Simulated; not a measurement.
# CsKICl (P4/mmm): how far a G0W0 gap depends on its settings, part 2 of 2

unnamed code, plane waves. The steps go on from the part before.

## 5. Starting from HSE06

input.yaml reads:

```yaml
crystal:
  lattice:
    - [4.9471731946, 0.0, 0.0]
    - [0.0, 4.9471731946, 0.0]
    - [0.0, 0.0, 7.434759909]
  atoms:
    - { symbol: K, position: [0.0, 0.0, 0.0] }
    - { symbol: Cs, position: [0.5, 0.5, 0.5] }
    - { symbol: I, position: [0.5, 0.5, 0.0] }
    - { symbol: Cl, position: [0.0, 0.0, 0.5] }
kpoints:
  mp_grid: { grid: [4, 4, 2] }
hamiltonian:
  xc: hse06
scf:
  occupations: { method: fixed }
gw:
  n_empty_bands: 684
  ecut_chi: 140
  qp_bands: [v2, c2]
  qp_kpoints: band_edges
  screening: { model: contour_deformation }
```

Run with:

```console
$ dft run input.yaml --threads 2 --pin off --max-ram 3686MiB --backend cpu --events-out ev --progress --plain --runs-dir out
```

Standard output:

```text
Warning: RAYON_NUM_THREADS=2 ignored (pool sized by the plan → 2); use --threads N
Engine: dft, aarch64-unknown-linux-gnu
Pseudopotentials: kind: paw
Pseudopotential: K, paw, valence charge 9, recommended cutoff 420 eV (normal), K.paw
Pseudopotential: Cs, paw, valence charge 9, recommended cutoff 420 eV (normal), Cs.paw
Pseudopotential: I, paw, valence charge 17, recommended cutoff 420 eV (normal), I.paw
Pseudopotential: Cl, paw, valence charge 7, recommended cutoff 420 eV (normal), Cl.paw
Functional definition: HSE06
  parameter a = 0.25
  parameter omega = 0.11/bohr
  exchange = pbe_x - a*pbe_x_sr(omega) + a*exact_x_sr(omega)
  correlation = pbe_c
davidson cushion auto → on  (no smearing: the cushion is to keep the highest requested band from converging to the state above it; pin scf.eigensolver.cushion to override)
Crystal: 4 atoms, lattice volume = 181.962 Å³
Basis set: ecut = 420 eV, 3549 PW (Γ)
Bands: 26, of which v1, the nominal top of the filled ones, is band 21 counted from 1 (20 counted from 0)
Symmetry: 16 space group operations
Space group: P4/mmm (ITA 123), of the structure as read, at distance tolerance 5.7e-5 Å
k-points: 12 of 32
Non-local potential: K, projectors of the file, l = 0: 3, l = 1: 2, l = 2: 2
Non-local potential: Cs, projectors of the file, l = 0: 3, l = 1: 2, l = 2: 2, l = 3: 2
Non-local potential: I, projectors of the file, l = 0: 2, l = 1: 2, l = 2: 2, l = 3: 2
Non-local potential: Cl, projectors of the file, l = 0: 2, l = 1: 2, l = 2: 2
PAW form: soft (Blöchl's): semilocal exchange-correlation on the pseudo side does not see the compensation charge
PAW frozen core: K, regenerated for the run's functional, and the local potential with it (the file was generated under x = pbe(κ = 0.804, μ = 0.2195149727645171), c = pbe(β = 0.06672455060314922))
PAW frozen core: Cs, regenerated for the run's functional, and the local potential with it (the file was generated under x = pbe(κ = 0.804, μ = 0.2195149727645171), c = pbe(β = 0.06672455060314922))
PAW frozen core: I, regenerated for the run's functional, and the local potential with it (the file was generated under x = pbe(κ = 0.804, μ = 0.2195149727645171), c = pbe(β = 0.06672455060314922))
PAW frozen core: Cl, regenerated for the run's functional, and the local potential with it (the file was generated under x = pbe(κ = 0.804, μ = 0.2195149727645171), c = pbe(β = 0.06672455060314922))
PAW one-centre angular grid: K, 110 points (default); XC on 64 Gauss nodes
PAW one-centre angular grid: Cs, 194 points (default); XC on 96 Gauss nodes
PAW one-centre angular grid: I, 590 points (default); XC on 96 Gauss nodes
PAW one-centre angular grid: Cl, 110 points (default); XC on 64 Gauss nodes
Initial density: superposition of atomic densities (neutral atoms: chi_scale 0, normalization atom), corrected by the library's trained network
Initial wavefunctions: pseudopotential atomic-orbital guess
Functional: x = pbe(κ = 0.804, μ = 0.2195149727645171), c = pbe(β = 0.06672455060314922), warm-up for x = pbe(κ = 0.804, μ = 0.2195149727645171) + 0.25 (exact − pbe) at short range (hse, ω = 0.20786987370883472 Å⁻¹), c = pbe(β = 0.06672455060314922); HSE06 as pw.x's `hse` composes it (authors' and Libxc's form: `xc: wpbeh`)
SCF iter   1: F=—  HF=-15807.774508 eV  |F-HF|=—  |Δ(HF+E_count)|=         —  Δρ=7.45e-4  dr2=2.46e-3  ethr=1.77e-3  ⟨swp⟩=15.7  Hψ=1644  notcnv=1
preconditioner: auto → none  [insulator: Δε(μ)=4.169 eV  Ē_g=12.098 eV  n_scr=36 (ndim 8)  ℏωp=14.6 eV  f_vac=0.160]
SCF iter   2: F=-15807.776194 eV  HF=-15807.776341 eV  |F-HF|=1.47e-4  |Δ(HF+E_count)|=   1.83e-3  Δρ=3.93e-4  dr2=3.29e-4  ethr=5.86e-6  ⟨swp⟩=8.2  Hψ=1295  notcnv=1  defer=15
SCF 1 stopped early in 2 iterations: F = -15807.776194 eV  dr2 = 3.29e-4
Initial density: handed on by an earlier stage of this run
Initial wavefunctions: those handed on with the density
Functional: x = pbe(κ = 0.804, μ = 0.2195149727645171) + 0.25 (exact − pbe) at short range (hse, ω = 0.20786987370883472 Å⁻¹), c = pbe(β = 0.06672455060314922); HSE06 as pw.x's `hse` composes it (authors' and Libxc's form: `xc: wpbeh`)
Exchange kernel: α = 0.2500, screened, ω = 0.2079 Å⁻¹, Wigner–Seitz truncation, v(0) = 1038.8604 eV·Å³, q-mesh 4×4×2, nearest image of the exchange supercell L = 14.87 Å, pair-density grid 24×24×32, without the augmentation charges, whose exchange is taken in its separable form by FFT convolution over the k-point mesh (sized by the pseudopotential files, 36×36×50 at the most), smooth part of the exact exchange by density-matrix convolution
Frozen-core exchange: fock
SCF iter   1: F=—  HF=-15819.231750 eV  |F-HF|=—  |Δ(HF+E_count)|=         —  Δρ=1.89e-3  dr2=7.68e-3  ethr=7.84e-6  ⟨swp⟩=9.6  Hψ=1592  notcnv=0
preconditioner: auto → none  [insulator: Δε(μ)=5.150 eV  Ē_g=13.686 eV  n_scr=36 (ndim 8)  ℏωp=14.6 eV  f_vac=0.159]
SCF iter   2: F=—  HF=-15819.229676 eV  |F-HF|=—  |Δ(HF+E_count)|=   2.07e-3  Δρ=8.72e-4  dr2=1.12e-3  ethr=7.84e-6  ⟨swp⟩=3.5  Hψ=872  notcnv=0
SCF iter   3: F=—  HF=-15819.233575 eV  |F-HF|=—  |Δ(HF+E_count)|=   3.90e-3  Δρ=3.77e-4  dr2=2.59e-4  ethr=1.88e-6  ⟨swp⟩=5.2  Hψ=1065  notcnv=0
iter 4 solved again at ethr=2.99e-8 eV; its pass at ethr=5.92e-7 eV (dr2=1.26e-5 eV) is discarded
SCF iter   4: F=—  HF=-15819.233539 eV  |F-HF|=—  |Δ(HF+E_count)|=   3.58e-5  Δρ=9.21e-5  dr2=1.64e-5  ethr=2.99e-8  ⟨swp⟩=4.0  Hψ=1525  notcnv=0  defer=2
SCF iter   5: F=-15819.233586 eV  HF=-15819.233586 eV  |F-HF|=7.32e-7  |Δ(HF+E_count)|=   4.69e-5  Δρ=2.80e-5  dr2=1.71e-6  ethr=2.96e-8  ⟨swp⟩=6.0  Hψ=1023  notcnv=0  defer=5
SCF 2 stopped early in 5 iterations: F = -15819.233586 eV  dr2 = 1.71e-6
hybrid outer 1: dexx = +4.475e-3 eV, tail = 1.35e-5 eV
Exchange kernel: α = 0.2500, screened, ω = 0.2079 Å⁻¹, Wigner–Seitz truncation, v(0) = 1038.8604 eV·Å³, q-mesh 4×4×2, nearest image of the exchange supercell L = 14.87 Å, pair-density grid 24×24×32, without the augmentation charges, whose exchange is taken in its separable form by FFT convolution over the k-point mesh (sized by the pseudopotential files, 36×36×50 at the most), smooth part of the exact exchange by density-matrix convolution
Frozen-core exchange: fock
SCF iter   1: F=—  HF=-15819.233607 eV  |F-HF|=—  |Δ(HF+E_count)|=         —  Δρ=1.96e-5  dr2=4.48e-7  ethr=1.61e-7  ⟨swp⟩=4.6  Hψ=799  notcnv=0
preconditioner: auto → none  [insulator: Δε(μ)=5.155 eV  Ē_g=13.682 eV  n_scr=36 (ndim 8)  ℏωp=14.6 eV  f_vac=0.169]
SCF iter   2: F=-15819.233607 eV  HF=-15819.233607 eV  |F-HF|=1.40e-8  |Δ(HF+E_count)|=   5.04e-8  Δρ=9.28e-6  dr2=5.56e-8  ethr=9.58e-10  ⟨swp⟩=5.8  Hψ=1094  notcnv=0  defer=3
SCF 3 converged in 2 iterations: F = -15819.233607 eV  dr2 = 5.56e-8
hybrid outer 2: dexx = +1.554e-7 eV, tail = 1.25e-7 eV, Δε = 2.25e-3 eV (about 2.76e-4 eV left of the loop's levels)
NSCF: frozen V_eff on 12 k-points
```

Wall time 26 min (2 threads of Arm Neoverse V1, shared host).

Time ran out before the end; no value is taken from it.

## 6. Starting from LDA

Edit input.yaml of step 5 so:

```diff
@@ -13,3 +13,3 @@
 hamiltonian:
-  xc: hse06
+  xc: lda
 scf:
```

Run with:

```console
$ dft run input.yaml --threads 2 --pin off --max-ram 3686MiB --backend cpu --events-out ev --progress --plain --runs-dir out
```

Standard output:

```text
Warning: RAYON_NUM_THREADS=2 ignored (pool sized by the plan → 2); use --threads N
[... 6 set-up lines as earlier in the session ...]
Functional definition: SPW92
  exchange = slater_x
  correlation = pw_c
Crystal: 4 atoms, lattice volume = 181.962 Å³
Basis set: ecut = 420 eV, 3549 PW (Γ)
Bands: 26, of which v1, the nominal top of the filled ones, is band 21 counted from 1 (20 counted from 0)
[... 2 set-up lines as earlier in the session ...]
k-points: 12 of 32
[... 10 set-up lines as earlier in the session ...]
PAW one-centre angular grid: Cs, 194 points (default); XC on 64 Gauss nodes
PAW one-centre angular grid: I, 590 points (default); XC on 64 Gauss nodes
[... 3 set-up lines as earlier in the session ...]
Functional: x = slater, c = lda
SCF iter   1: F=—  HF=-15407.730529 eV  |F-HF|=—  |Δ(HF+E_count)|=         —  Δρ=4.47e-3  dr2=3.81e-2  ethr=1.77e-3  ⟨swp⟩=5.5  Hψ=1328  notcnv=0  defer=32
preconditioner: auto → Resta (q_TF=auto, 2.137 Å⁻¹)  ε∞=2.5  [insulator: Δε(μ)=3.784 eV  Ē_g=11.786 eV  n_scr=36 (ndim 8)  ℏωp=14.6 eV  f_vac=0.160  ε∞_Penn≈2.5]
SCF iter   2: F=—  HF=-15407.719050 eV  |F-HF|=—  |Δ(HF+E_count)|=   1.15e-2  Δρ=2.27e-3  dr2=6.27e-3  ethr=9.06e-5  ⟨swp⟩=2.7  Hψ=519  notcnv=0  defer=36
SCF iter   3: F=—  HF=-15407.717556 eV  |F-HF|=—  |Δ(HF+E_count)|=   1.49e-3  Δρ=5.35e-4  dr2=6.18e-4  ethr=1.49e-5  ⟨swp⟩=2.5  Hψ=577  notcnv=0  defer=36
SCF iter   4: F=—  HF=-15407.717456 eV  |F-HF|=—  |Δ(HF+E_count)|=   9.99e-5  Δρ=1.03e-4  dr2=4.47e-5  ethr=1.47e-6  ⟨swp⟩=3.0  Hψ=572  notcnv=0  defer=36
SCF iter   5: F=—  HF=-15407.717463 eV  |F-HF|=—  |Δ(HF+E_count)|=   7.74e-6  Δρ=3.92e-5  dr2=3.58e-6  ethr=1.07e-7  ⟨swp⟩=2.0  Hψ=413  notcnv=0  defer=33
SCF iter   6: F=—  HF=-15407.717466 eV  |F-HF|=—  |Δ(HF+E_count)|=   2.29e-6  Δρ=6.87e-6  dr2=1.56e-7  ethr=8.52e-9  ⟨swp⟩=2.7  Hψ=505  notcnv=0  defer=34
SCF iter   7: F=-15407.717466 eV  HF=-15407.717466 eV  |F-HF|=7.84e-10  |Δ(HF+E_count)|=   8.91e-8  Δρ=1.97e-6  dr2=6.75e-9  ethr=2.38e-10  ⟨swp⟩=13.8  Hψ=1688  notcnv=0
SCF 1 converged in 7 iterations: F = -15407.717466 eV  dr2 = 6.75e-9
NSCF: frozen V_eff on 12 k-points
```

Run time: 2.1 min. Hardware: 2 threads of Arm Neoverse V1, shared host.

The run was cut off at its time limit, and its values are not used.

## 7. All runs side by side

This closing draws on all 2 parts.

```
 start  potentials  frequencies  empty bands  cutoff (eV)   mesh  Kohn-Sham gap (eV)  G0W0 gap (eV)
r2SCAN         PAW         full          295           80  4×4×2                4.71           6.60
r2SCAN         PAW         full          684          140  4×4×2                4.71           6.77
```

Gaps are those on each run's own mesh. Runs that failed or were set aside have no row.

**Reading.** With bands and cutoff raised together, from 295 bands at 80 eV to 684 at 140 eV, the gap moves by +0.17 eV; the steps shown don't fix a limit. Spin-orbit coupling is left out.
